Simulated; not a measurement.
**C₂H₄BN: one molecule under many settings**

Aim: run C₂H₄BN under a spread of inputs, and see what each costs and gives.

Computed with an electronic-structure code, Gaussian basis. Level: the settings change from run to run.

## (1) The geometry

The structure was relaxed beforehand with PBE0-D4 in a triple-zeta def2 set.

SMILES `BC#CN`, 8 atoms, charge 0, spin multiplicity 1.

Atoms are counted from 1 here; the program's logs count them from 0.

Bond lengths: B1–C2 1.468 Å, B1–H5 1.197 Å, B1–H6 1.197 Å, C2–C3 1.225 Å, C3–N4 1.307 Å, N4–H7 1.006 Å, N4–H8 1.006 Å. Angles: C2–B1–H5 120.1°, C2–B1–H6 120.1°, H5–B1–H6 119.8°, B1–C2–C3 180.0°, C2–C3–N4 180.0°, C3–N4–H7 121.2°, C3–N4–H8 121.2°, H7–N4–H8 117.6°.

## (2) rPW86-PBE/def2-TZVPP

This run has coordinates scaled by 1.25, density fitting with def2-universal-jkfit.

Contents of in.yaml:

```yaml
crystal:
  periodic: [false, false, false]
  atoms:
    - {symbol: B, position_ang: [-0.613612, 2.395734, -0.284340]}
    - {symbol: C, position_ang: [-0.152938, 0.630827, -0.082134]}
    - {symbol: C, position_ang: [0.231563, -0.842156, 0.086880]}
    - {symbol: N, position_ang: [0.642041, -2.412631, 0.266646]}
    - {symbol: H, position_ang: [0.047941, 3.227694, -1.336894]}
    - {symbol: H, position_ang: [-1.651886, 3.006322, 0.602699]}
    - {symbol: H, position_ang: [1.512258, -2.946278, -0.467165]}
    - {symbol: H, position_ang: [0.099881, -3.131012, 1.144434]}
basis:
  gaussian: {orbitals: def2-TZVPP, fitting: {mean_field: def2-universal-jkfit}}
hamiltonian: {xc: {name: rPW86-PBE}}
```

Launch:

```console
> dft run in.yaml --threads 2 --pin off --events-out ev --progress --plain --max-ram 4352MiB
```

Output:

```text
Functional definition: rPW86-PBE
  name "rPW86-PBE"
  cite "Murray, Lee & Langreth, J. Chem. Theory Comput. 5, 2754 (2009) doi:10.1021/ct900365q"
  cite "Perdew, Burke & Ernzerhof, Phys. Rev. Lett. 77, 3865 (1996) doi:10.1103/PhysRevLett.77.3865"
  parent pbe
  exchange = rpw86_x
  correlation = pbe_c
374 factors; integrals over basis functions are off by at most 1.2e0 eV
mean field evaluation 1: about -4299.3001 eV, gradient 5.6e1 eV
mean field evaluation 2: about -4254.2892 eV, gradient 1.2e2 eV
mean field evaluation 4: about -4300.3563 eV, gradient 5.1e1 eV
mean field evaluation 8: about -4306.9082 eV, gradient 6.1e-1 eV
mean field evaluation 16: about -4306.9113 eV, gradient 1.7e-5 eV
mean field -4306.91130379 eV, -158.2760710849 hartree, gradient 1.7e-5 eV, S^2 0.000000; 0 other end points of the search recorded, 0 dependent functions left out
reference -4306.91142460 eV, -158.2760755245 hartree; 14, 14 occupied and 166, 166 virtual orbitals, 374 factors
Total energy: -4306.91142460 eV, -158.2760755245 hartree
```

Run time: 2.2 s. Hardware: 2 threads of Arm Neoverse V2, shared host.

## (3) PBE0/pcseg-2

This run has charge +1, multiplicity 2, D3(BJ) dispersion.

Contents of in.yaml:

```yaml
crystal:
  periodic: [false, false, false]
  atoms:
    - {symbol: B, position_ang: [-0.490890, 1.916587, -0.227472]}
    - {symbol: C, position_ang: [-0.122350, 0.504662, -0.065708]}
    - {symbol: C, position_ang: [0.185251, -0.673725, 0.069504]}
    - {symbol: N, position_ang: [0.513633, -1.930105, 0.213317]}
    - {symbol: H, position_ang: [0.038353, 2.582155, -1.069515]}
    - {symbol: H, position_ang: [-1.321509, 2.405058, 0.482159]}
    - {symbol: H, position_ang: [1.209806, -2.357022, -0.373732]}
    - {symbol: H, position_ang: [0.079905, -2.504810, 0.915547]}
basis:
  gaussian: {orbitals: pcseg-2}
total_charge: 1
magnetization: {spin_polarized: true, initial_magnetization: 1}
hamiltonian: {xc: {name: PBE0}, dispersion: d3bj}
output: {forces: true}
```

The command is unchanged.

Output, shortened:

```text
Functional definition: PBE0
  name "PBE0"
  cite "Adamo & Barone, J. Chem. Phys. 110, 6158 (1999) doi:10.1063/1.478522"
  cite "Perdew, Burke & Ernzerhof, Phys. Rev. Lett. 77, 3865 (1996) doi:10.1103/PhysRevLett.77.3865"
  parent pbe
[...]
858 factors; their error is unknown
[...]
mean field -4290.42714137 eV, -157.6702892894 hartree, gradient 1.6e-5 eV, S^2 0.766082; 2 other end points of the search recorded, 0 dependent functions left out
[...]
reference -4290.42717667 eV, -157.6702905867 hartree; 14, 13 occupied and 162, 163 virtual orbitals, 858 factors
Total energy: -4290.52642962 eV, -157.6739380653 hartree
Atom 0 at    -0.490890     1.916587    -0.227472 Å, force    -0.690543     2.643129    -0.303622 eV/Å
Atom 1 at    -0.122350     0.504662    -0.065708 Å, force     0.129356    -0.496551     0.057162 eV/Å
Atom 2 at     0.185251    -0.673725     0.069504 Å, force     0.950682    -3.637535     0.416150 eV/Å
Atom 3 at     0.513633    -1.930105     0.213317 Å, force    -0.623930     2.390323    -0.272588 eV/Å
Atom 4 at     0.038353     2.582155    -1.069515 Å, force    -0.039476    -0.247311     0.141867 eV/Å
Atom 5 at    -1.321509     2.405058     0.482159 Å, force     0.162167    -0.221098    -0.087720 eV/Å
Atom 6 at     1.209806    -2.357022    -0.373732 Å, force     0.379812    -0.173072    -0.344984 eV/Å
Atom 7 at     0.079905    -2.504810     0.915547 Å, force    -0.268067    -0.257886     0.393735 eV/Å
Dipole moment:     0.193027    -0.737993     0.084684 e Å
```

It took 5.5 s on 2 threads of Arm Neoverse V2, shared host; peak memory 0.34 GiB.

Largest force 3.783 eV/Å, ⟨S²⟩ 0.766.

## (4) CAM-B3LYP/def2-TZVPD

This run has charge +1, multiplicity 2, atoms shaken by 0.08 Å, D4 dispersion.

Contents of in.yaml:

```yaml
crystal:
  periodic: [false, false, false]
  atoms:
    - {symbol: B, position_ang: [-0.577520, 2.065916, -0.153216]}
    - {symbol: C, position_ang: [-0.182581, 0.459928, -0.251706]}
    - {symbol: C, position_ang: [0.189290, -0.523454, -0.006102]}
    - {symbol: N, position_ang: [0.475051, -1.854435, 0.250520]}
    - {symbol: H, position_ang: [0.040316, 2.645606, -0.872328]}
    - {symbol: H, position_ang: [-1.234347, 2.320999, 0.442830]}
    - {symbol: H, position_ang: [1.289834, -2.280481, -0.313457]}
    - {symbol: H, position_ang: [0.081713, -2.549785, 0.833788]}
basis:
  gaussian: {orbitals: def2-TZVPD}
total_charge: 1
magnetization: {spin_polarized: true, initial_magnetization: 1}
hamiltonian: {xc: {name: CAM-B3LYP}, dispersion: d4}
```

Launched as before.

Output, shortened:

```text
Functional definition: CAM-B3LYP
  name "CAM-B3LYP"
  cite "Yanai, Tew & Handy, Chem. Phys. Lett. 393, 51 (2004) doi:10.1016/j.cplett.2004.06.011"
  cite "Iikura, Tsuneda, Yanai & Hirao, J. Chem. Phys. 115, 3540 (2001) doi:10.1063/1.1383587"
  cite "Becke, Phys. Rev. A 38, 3098 (1988) doi:10.1103/PhysRevA.38.3098"
  cite "Lee, Yang & Parr, Phys. Rev. B 37, 785 (1988) doi:10.1103/PhysRevB.37.785"
  cite "Vosko, Wilk & Nusair, Can. J. Phys. 58, 1200 (1980) doi:10.1139/p80-159"
[...]
  # Exact exchange under (alpha + beta erf(omega r))/r, Becke's under what is left of 1/r.
[...]
896 factors; their error is unknown
388 factors; integrals over basis functions are off by at most 1.7e-5 eV
[...]
mean field -4290.00865399 eV, -157.6549101620 hartree, gradient 3.5e-5 eV, S^2 0.766109; 2 other end points of the search recorded, 0 dependent functions left out
reference -4290.00876859 eV, -157.6549143733 hartree; 14, 13 occupied and 170, 171 virtual orbitals, 896 factors
Total energy: -4290.08423064 eV, -157.6576875525 hartree
```

Wall time 6 s (2 threads of Arm Neoverse V2, shared host); peak memory 0.46 GiB.

⟨S²⟩ 0.766.

## (5) B3LYP5/aug-cc-pVDZ

This run has charge -1, multiplicity 2, finite nuclei.

Contents of in.yaml:

```yaml
crystal:
  periodic: [false, false, false]
  atoms:
    - {symbol: B, position_ang: [-0.490890, 1.916587, -0.227472]}
    - {symbol: C, position_ang: [-0.122350, 0.504662, -0.065708]}
    - {symbol: C, position_ang: [0.185251, -0.673725, 0.069504]}
    - {symbol: N, position_ang: [0.513633, -1.930105, 0.213317]}
    - {symbol: H, position_ang: [0.038353, 2.582155, -1.069515]}
    - {symbol: H, position_ang: [-1.321509, 2.405058, 0.482159]}
    - {symbol: H, position_ang: [1.209806, -2.357022, -0.373732]}
    - {symbol: H, position_ang: [0.079905, -2.504810, 0.915547]}
basis:
  gaussian: {orbitals: aug-cc-pVDZ, nuclear_model: gaussian}
total_charge: -1
magnetization: {spin_polarized: true, initial_magnetization: 1}
hamiltonian: {xc: {name: B3LYP5}}
output: {forces: true}
```

Same command.

Output, shortened:

```text
Functional definition: B3LYP5
  name "B3LYP5"
  cite "Stephens, Devlin, Chabalowski & Frisch, J. Phys. Chem. 98, 11623 (1994) doi:10.1021/j100096a001"
  cite "Becke, Phys. Rev. A 38, 3098 (1988) doi:10.1103/PhysRevA.38.3098"
  cite "Lee, Yang & Parr, Phys. Rev. B 37, 785 (1988) doi:10.1103/PhysRevB.37.785"
  cite "Vosko, Wilk & Nusair, Can. J. Phys. 58, 1200 (1980) doi:10.1139/p80-159"
[...]
1139 factors; their error is unknown
[...]
mean field -4301.21215614 eV, -158.0666312718 hartree, gradient 1.2e-5 eV, S^2 0.751237; 6 other end points of the search recorded, 0 dependent functions left out
[...]
reference -4301.21240915 eV, -158.0666405698 hartree; 15, 14 occupied and 113, 114 virtual orbitals, 1139 factors
Total energy: -4301.21240915 eV, -158.0666405698 hartree
Atom 0 at    -0.490890     1.916587    -0.227472 Å, force     0.078560    -0.061916     0.061548 eV/Å
Atom 1 at    -0.122350     0.504662    -0.065708 Å, force    -0.230003     1.356154    -0.046293 eV/Å
Atom 2 at     0.185251    -0.673725     0.069504 Å, force    -0.046854    -0.821154    -0.135200 eV/Å
Atom 3 at     0.513633    -1.930105     0.213317 Å, force    -0.003937    -0.098803    -0.014133 eV/Å
Atom 4 at     0.038353     2.582155    -1.069515 Å, force     0.078815     0.204442    -0.199781 eV/Å
Atom 5 at    -1.321509     2.405058     0.482159 Å, force    -0.208688     0.166905     0.128465 eV/Å
Atom 6 at     1.209806    -2.357022    -0.373732 Å, force     0.440606    -0.337001    -0.210550 eV/Å
Atom 7 at     0.079905    -2.504810     0.915547 Å, force    -0.108499    -0.408627     0.415944 eV/Å
Dipole moment:    -0.421699     1.112677    -0.242175 e Å
```

It took 11 s on 2 threads of Arm Neoverse V2, shared host; peak memory 0.39 GiB.

Largest force 1.376 eV/Å, ⟨S²⟩ 0.751.

## (6) revPBE0/cc-pVTZ

Options: atoms shaken by 0.03 Å, D3(BJ) dispersion.

Contents of in.yaml:

```yaml
crystal:
  periodic: [false, false, false]
  atoms:
    - {symbol: B, position_ang: [-0.475138, 1.895159, -0.234172]}
    - {symbol: C, position_ang: [-0.151624, 0.475248, -0.061183]}
    - {symbol: C, position_ang: [0.160486, -0.673254, 0.105425]}
    - {symbol: N, position_ang: [0.531918, -1.923640, 0.238311]}
    - {symbol: H, position_ang: [-0.002558, 2.594516, -1.029482]}
    - {symbol: H, position_ang: [-1.322293, 2.435651, 0.496359]}
    - {symbol: H, position_ang: [1.192599, -2.328456, -0.329295]}
    - {symbol: H, position_ang: [0.096632, -2.514701, 0.913141]}
basis:
  gaussian: {orbitals: cc-pVTZ}
hamiltonian: {xc: {name: revPBE0}, dispersion: d3bj}
output: {forces: true}
```

Launched as before.

Output, shortened:

```text
Functional definition: revPBE0
  name "revPBE0"
  cite "Zhang & Yang, Phys. Rev. Lett. 80, 890 (1998) doi:10.1103/PhysRevLett.80.890"
  cite "Adamo & Barone, J. Chem. Phys. 110, 6158 (1999) doi:10.1063/1.478522"
  cite "Perdew, Burke & Ernzerhof, Phys. Rev. Lett. 77, 3865 (1996) doi:10.1103/PhysRevLett.77.3865"
[...]
976 factors; their error is unknown
[...]
mean field -4302.88404916 eV, -158.1280722072 hartree, gradient 2.4e-5 eV, S^2 0.000000; 0 other end points of the search recorded, 0 dependent functions left out
[...]
reference -4302.88408578 eV, -158.1280735529 hartree; 14, 14 occupied and 162, 162 virtual orbitals, 976 factors
Total energy: -4303.14546858 eV, -158.1376791936 hartree
Atom 0 at    -0.475138     1.895159    -0.234172 Å, force    -1.305216     0.329188     1.233419 eV/Å
Atom 1 at    -0.151624     0.475248    -0.061183 Å, force    -0.424642     2.157019    -0.359543 eV/Å
Atom 2 at     0.160486    -0.673254     0.105425 Å, force     0.681985    -2.235839     0.132713 eV/Å
Atom 3 at     0.531918    -1.923640     0.238311 Å, force    -1.538917     0.960449     1.337320 eV/Å
Atom 4 at    -0.002558     2.594516    -1.029482 Å, force     0.569879     0.325918    -0.730824 eV/Å
Atom 5 at    -1.322293     2.435651     0.496359 Å, force     0.562235    -0.513698    -0.419945 eV/Å
Atom 6 at     1.192599    -2.328456    -0.329295 Å, force     1.634533    -0.846806    -1.474757 eV/Å
Atom 7 at     0.096632    -2.514701     0.913141 Å, force    -0.179858    -0.176231     0.281616 eV/Å
Dipole moment:     0.244755    -0.854933     0.078459 e Å
```

Wall time 1.9 s (2 threads of Arm Neoverse V2, shared host); peak memory 0.3 GiB.

Largest force 2.359 eV/Å, dipole 4.29 D.

[end of part 1 of 2]
